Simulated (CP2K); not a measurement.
The system is MoPd.

```
Pd Mo
1.0
     4.91339    0.00000    0.00000
     4.12956    2.66235    0.00000
     4.12956    1.21579    2.36853
Pd Mo
1 1
Direct
  0.50000 0.50000 0.50000
  0.00000 0.00000 0.00000
```

The cell comes from a database or a generator and needn't be the stable form of this composition.

```yaml
Program: CP2K 2026.2
Task: single point
Functional: PBE
Potentials_or_basis: POTENTIAL_UZH Pd GTH-PBE-q18, Mo GTH-PBE-q14; TZVP-MOLOPT-PBE-GTH basis
Density_cutoff: 6803 eV
k_mesh: 11 × 11 × 11
Occupations: fermi-dirac, width 0.05 eV
Spin: no spin polarisation
```

On this cell: pressure 0.5 GPa; largest force under 0.003 eV/Å; band gap on the k mesh none (metal or under the smearing width).

The same run follows on a disturbed copy (atoms moved at random, drawn with an rms of 0.05 Å):

```xyz
2
Lattice="4.9134 0.0000 0.0000 4.1296 2.6623 0.0000 4.1296 1.2158 2.3685" Properties=species:S:1:pos:R:3 pbc="T T T"
Pd    6.5441    1.9930    1.1895
Mo   -0.0016    0.0769   -0.0266
```

**Question.** What does the disturbed cell give?

**Answer.** The energy (extrapolated to zero smearing) moves by +3.1 meV/atom; pressure 0.7 GPa; largest force 0.278 eV/Å; band gap on the k mesh none (metal or under the smearing width).

Forces in eV/Å, atoms in the order of the input:
```
Pd   0.262  0.093 -0.011
Mo  -0.261 -0.093  0.011
```

Stress tensor (GPa, compression positive):
```
 0.83  0.12 -0.15
 0.12  0.53 -0.02
-0.15 -0.02  0.63
```

Caveats: the basis of atomic orbitals isn't converged, which shifts pressures, moduli and gaps.

Time and hardware: of two timed runs behind this (PBE single point; inputs of 2 atoms), the shorter took 4.9 min of wall time and the longer 5.6 min, on one thread of AMD EPYC 9R45 (Zen 5). Launch command: `OMP_NUM_THREADS=1 cp2k.psmp -i mopd_scf.inp -o mopd_scf.out`. The hosts were shared with other jobs.
